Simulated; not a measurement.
# CH₅GeO radical: single points with varied inputs, part 2 of 2

Gaussian basis; the settings change from run to run.

## (7) BHLYP/def2-mTZVPP

Options: restricted open-shell orbitals, atoms shaken by 0.03 Å, D3(BJ) dispersion, high accuracy.

in.yaml

```yaml
crystal:
  periodic: [false, false, false]
  atoms:
    - {symbol: C, position_ang: [-0.566300, 0.737713, -0.335907]}
    - {symbol: Ge, position_ang: [0.482434, -0.767938, 0.181201]}
    - {symbol: O, position_ang: [1.167047, -0.283929, 1.843863]}
    - {symbol: H, position_ang: [-0.013736, 1.709551, -0.364705]}
    - {symbol: H, position_ang: [-1.421814, 0.901903, 0.362112]}
    - {symbol: H, position_ang: [-1.024345, 0.633183, -1.292568]}
    - {symbol: H, position_ang: [1.750440, -0.996403, -0.744095]}
    - {symbol: H, position_ang: [-0.295469, -2.051201, 0.345430]}
basis:
  gaussian: {orbitals: def2-mTZVPP}
magnetization: {spin_polarized: false, initial_magnetization: 1}
hamiltonian: {xc: {name: BHLYP}, dispersion: d3bj}
accuracy: high
output: {forces: true}
```

Started as:

```bash
$ dft run in.yaml --threads 2 --pin off --events-out ev --progress --plain --max-ram 22528MiB --backend cpu
```

Standard output, cut to the lines that bear on the results:

```text
Functional definition: BHLYP
  name "BHLYP"
  cite "Becke, J. Chem. Phys. 98, 1372 (1993) doi:10.1063/1.464304"
  cite "Becke, Phys. Rev. A 38, 3098 (1988) doi:10.1103/PhysRevA.38.3098"
  cite "Lee, Yang & Parr, Phys. Rev. B 37, 785 (1988) doi:10.1103/PhysRevB.37.785"
[...]
2162 factors; integrals over basis functions are off by at most 4.6e-9 eV
[...]
mean field -59680.86988491 eV, -2193.2315151239 hartree, gradient 2.5e-8 eV, S^2 0.750000; 4 other end points of the search recorded, 0 dependent functions left out
[...]
reference -59680.86991116 eV, -2193.2315160886 hartree; 26, 25 occupied and 78, 79 virtual orbitals, 2162 factors
Total energy: -59681.04851726 eV, -2193.2380797417 hartree
Atom 0 at    -0.566300     0.737713    -0.335907 Å, force    -0.913941     2.081196     0.874486 eV/Å
Atom 1 at     0.482434    -0.767938     0.181201 Å, force     1.802281     0.072714     0.523075 eV/Å
Atom 2 at     1.167047    -0.283929     1.843863 Å, force    -0.416995    -0.295178    -0.951913 eV/Å
Atom 3 at    -0.013736     1.709551    -0.364705 Å, force    -0.236979    -1.134815     0.137781 eV/Å
Atom 4 at    -1.421814     0.901903     0.362112 Å, force     0.853840    -0.281724    -0.412680 eV/Å
Atom 5 at    -1.024345     0.633183    -1.292568 Å, force    -0.113605    -0.335269    -0.723696 eV/Å
Atom 6 at     1.750440    -0.996403    -0.744095 Å, force    -0.778605     0.111345     0.542449 eV/Å
Atom 7 at    -0.295469    -2.051201     0.345430 Å, force    -0.195996    -0.218268     0.010499 eV/Å
Dipole moment:    -0.313399    -0.009540    -0.496778 e Å
```

Wall time 25 s (2 threads of AMD EPYC 7R13, shared host); peak memory 0.57 GiB.

Largest force 2.435 eV/Å, dipole 2.82 D.

## (8) RPA/x2c-TZVPPall

Options: coordinates scaled by 1.12, a grid of angular degree 11.

in.yaml

```yaml
crystal:
  periodic: [false, false, false]
  atoms:
    - {symbol: C, position_ang: [-0.649255, 0.875175, -0.366886]}
    - {symbol: Ge, position_ang: [0.572197, -0.839504, 0.209889]}
    - {symbol: O, position_ang: [1.261049, -0.316057, 2.027402]}
    - {symbol: H, position_ang: [0.039750, 1.881363, -0.408835]}
    - {symbol: H, position_ang: [-1.551244, 1.033316, 0.439541]}
    - {symbol: H, position_ang: [-1.128953, 0.669607, -1.471973]}
    - {symbol: H, position_ang: [1.912881, -1.079769, -0.849246]}
    - {symbol: H, position_ang: [-0.353385, -2.288083, 0.357612]}
basis:
  gaussian: {orbitals: x2c-TZVPPall, final_grid: {core_spheres: 5, valence_spheres: 4, degree: 11}}
magnetization: {spin_polarized: true, initial_magnetization: 1}
hamiltonian: {xc: {name: HF}}
correlation: {method: rpa}
```

Launched as before.

Standard output, cut to the lines that bear on the results:

```text
Functional definition: HF
  name "HF"
  cite "Fock, Z. Phys. 61, 126 (1930) doi:10.1007/BF01340294"
  parent pbe
[...]
1090 factors; integrals over basis functions are off by at most 1.1e-3 eV
[...]
mean field -60211.80378758 eV, -2212.7429761670 hartree, gradient 3.0e-6 eV, S^2 0.768777; 5 other end points of the search recorded, 0 dependent functions left out
11 core orbitals not correlated: weight in the atoms' cores, before any rotation towards them, 1.000 or more for the frozen orbitals, at most 0.000 for the correlated occupied ones
reference -60211.80378758 eV, -2212.7429761670 hartree; 15, 14 occupied and 154, 155 virtual orbitals, 1090 factors
Total energy: -60232.45903899 eV, -2213.5020426559 hartree
Relativity: scalar
```

It took 25 s on 2 threads of AMD EPYC 7R13, shared host; peak memory 0.53 GiB.

⟨S²⟩ 0.769.

## (9) PBE0/aug-pcseg-2

This run has multiplicity 4, atoms shaken by 0.08 Å, a grid of angular degree 23, D3(BJ) dispersion.

in.yaml

```yaml
crystal:
  periodic: [false, false, false]
  atoms:
    - {symbol: C, position_ang: [-0.524699, 0.770262, -0.276545]}
    - {symbol: Ge, position_ang: [0.594333, -0.824282, 0.103603]}
    - {symbol: O, position_ang: [1.076567, -0.369119, 1.721060]}
    - {symbol: H, position_ang: [0.081826, 1.545021, -0.417406]}
    - {symbol: H, position_ang: [-1.350341, 0.808807, 0.438321]}
    - {symbol: H, position_ang: [-1.174175, 0.457038, -1.248166]}
    - {symbol: H, position_ang: [1.507296, -0.873345, -0.671943]}
    - {symbol: H, position_ang: [-0.330040, -2.135616, 0.262479]}
basis:
  gaussian: {orbitals: aug-pcseg-2, final_grid: {core_spheres: 8, valence_spheres: 7, degree: 23}}
magnetization: {spin_polarized: true, initial_magnetization: 3}
hamiltonian: {xc: {name: PBE0}, dispersion: d3bj}
output: {forces: true}
```

Same command.

Standard output, cut to the lines that bear on the results:

```text
Functional definition: PBE0
  name "PBE0"
  cite "Adamo & Barone, J. Chem. Phys. 110, 6158 (1999) doi:10.1063/1.478522"
  cite "Perdew, Burke & Ernzerhof, Phys. Rev. Lett. 77, 3865 (1996) doi:10.1103/PhysRevLett.77.3865"
  parent pbe
[...]
1187 factors; their error is unknown
[...]
mean field -59665.32142091 eV, -2192.6601196109 hartree, gradient 6.5e-6 eV, S^2 3.765936; 7 other end points of the search recorded, 0 dependent functions left out
[...]
reference -59665.32148607 eV, -2192.6601220056 hartree; 27, 24 occupied and 239, 242 virtual orbitals, 1187 factors
Total energy: -59665.43086948 eV, -2192.6641417720 hartree
Atom 0 at    -0.524699     0.770262    -0.276545 Å, force    -5.885699    -3.231609    -1.404107 eV/Å
Atom 1 at     0.594333    -0.824282     0.103603 Å, force    -9.532446    -3.173259     3.968933 eV/Å
Atom 2 at     1.076567    -0.369119     1.721060 Å, force     0.253625     1.422874     3.081601 eV/Å
Atom 3 at     0.081826     1.545021    -0.417406 Å, force     2.300367     3.425127    -0.332597 eV/Å
Atom 4 at    -1.350341     0.808807     0.438321 Å, force     0.598110     0.708847     0.511054 eV/Å
Atom 5 at    -1.174175     0.457038    -1.248166 Å, force     2.291035     0.496805     1.968529 eV/Å
Atom 6 at     1.507296    -0.873345    -0.671943 Å, force     9.455795    -0.553558    -7.976274 eV/Å
Atom 7 at    -0.330040    -2.135616     0.262479 Å, force     0.519213     0.904772     0.182861 eV/Å
Dipole moment:    -0.372551     0.510358    -0.079507 e Å
```

It took 27 s on 2 threads of AMD EPYC 7R13, shared host; peak memory 1 GiB.

Largest force 12.383 eV/Å, dipole 3.06 D, ⟨S²⟩ 3.766.

## (10) r2SCAN50/6-31G*

This run has restricted open-shell orbitals, D3(BJ) dispersion.

in.yaml

```yaml
crystal:
  periodic: [false, false, false]
  atoms:
    - {symbol: C, position_ang: [-0.579692, 0.781407, -0.327577]}
    - {symbol: Ge, position_ang: [0.510890, -0.749558, 0.187401]}
    - {symbol: O, position_ang: [1.125937, -0.282194, 1.810180]}
    - {symbol: H, position_ang: [0.035491, 1.679788, -0.365031]}
    - {symbol: H, position_ang: [-1.385039, 0.922604, 0.392447]}
    - {symbol: H, position_ang: [-1.007994, 0.597863, -1.314262]}
    - {symbol: H, position_ang: [1.707929, -0.964079, -0.758256]}
    - {symbol: H, position_ang: [-0.315522, -2.042932, 0.319296]}
basis:
  gaussian: {orbitals: "6-31G*"}
magnetization: {spin_polarized: false, initial_magnetization: 1}
hamiltonian: {xc: {name: r2SCAN50}, dispersion: d3bj}
output: {forces: true}
```

Launched as before.

Standard output, cut to the lines that bear on the results:

```text
Warning: the engine holds no damping parameters fitted to this dispersion correction and functional, so the run takes those fitted to r2scan50 beside the three-body term, which d3bj leaves out (hamiltonian.dispersion, under Limitations)
Functional definition: r2SCAN50
  name "r2SCAN50"
  cite "Bursch, Neugebauer, Ehlert & Grimme, J. Chem. Phys. 156, 134105 (2022) doi:10.1063/5.0086040"
  cite "Furness, Kaplan, Ning, Perdew & Sun, J. Phys. Chem. Lett. 11, 8208 (2020) doi:10.1021/acs.jpclett.0c02405"
  cite "Furness, Kaplan, Ning, Perdew & Sun, J. Phys. Chem. Lett. 11, 9248 (2020) doi:10.1021/acs.jpclett.0c03077"
  parent r2scan
[...]
737 factors; integrals over basis functions are off by at most 5.6e-4 eV
[...]
mean field -59670.49118825 eV, -2192.8501050566 hartree, gradient 2.9e-7 eV, S^2 0.750000; 4 other end points of the search recorded, 0 dependent functions left out
[...]
reference -59670.49119465 eV, -2192.8501052919 hartree; 26, 25 occupied and 49, 50 virtual orbitals, 737 factors
Total energy: -59670.53392831 eV, -2192.8516757248 hartree
Atom 0 at    -0.579692     0.781407    -0.327577 Å, force     0.093236    -0.183558    -0.008402 eV/Å
Atom 1 at     0.510890    -0.749558     0.187401 Å, force    -0.133808     0.177578    -0.073783 eV/Å
Atom 2 at     1.125937    -0.282194     1.810180 Å, force    -0.018023    -0.058056    -0.091968 eV/Å
Atom 3 at     0.035491     1.679788    -0.365031 Å, force    -0.134680    -0.168521     0.005997 eV/Å
Atom 4 at    -1.385039     0.922604     0.392447 Å, force     0.155715    -0.013762    -0.149024 eV/Å
Atom 5 at    -1.007994     0.597863    -1.314262 Å, force     0.065974     0.081330     0.205060 eV/Å
Atom 6 at     1.707929    -0.964079    -0.758256 Å, force    -0.148620     0.010880     0.127617 eV/Å
Atom 7 at    -0.315522    -2.042932     0.319296 Å, force     0.120206     0.154109    -0.015497 eV/Å
Dipole moment:    -0.243054     0.007211    -0.449160 e Å
```

Wall time 20 s (2 threads of AMD EPYC 7R13, shared host).

Largest force 0.234 eV/Å, dipole 2.45 D.

## (11) All runs side by side

```tsv
level	charge	multiplicity	geometry	functions	energy (eV)	time
revPBE/def2-TZVP	0	2	relaxed	140	-59678.012	13 s
PBE0-DH/def2-mTZVP	0	2	shaken	94	-59668.014	35 s
wB97X/def2-mTZVP	0	2	relaxed	94	-59683.214	50 s
wPBEh/6-31G	1	1	relaxed, point charge	57	-59652.348	2.3 s
PBE/def2-mTZVP	0	2	shaken	94	-59670.179	6 s
BHLYP/def2-mTZVPP	0	2	shaken	104	-59681.049	25 s
RPA/x2c-TZVPPall	0	2	scaled	180	-60232.459	25 s
PBE0/aug-pcseg-2	0	4	shaken	266	-59665.431	27 s
r2SCAN50/6-31G*	0	2	relaxed	75	-59670.534	20 s
```

## (12) Outcome

This closing draws on all 2 parts.

```
                                         quantity                   value
                                             runs                       9
                                         quickest      wPBEh/6-31G, 2.3 s
                                          slowest  wB97X/def2-mTZVP, 50 s
spread of total energies, same state and geometry                 12.7 eV
                  dipole, same state and geometry          2.45 to 2.59 D
```

**Reading.** Run time spans a factor of 22, from wPBEh/6-31G to wB97X/def2-mTZVP. The jobs differ in tasks and options as well as level. At the PBE0-D4/def2-TZVP geometry and in the same state, runs without warnings or point charges leave forces up to 0.42 eV/Å (revPBE/def2-TZVP), against 5.1 eV/Å where the atoms were moved.
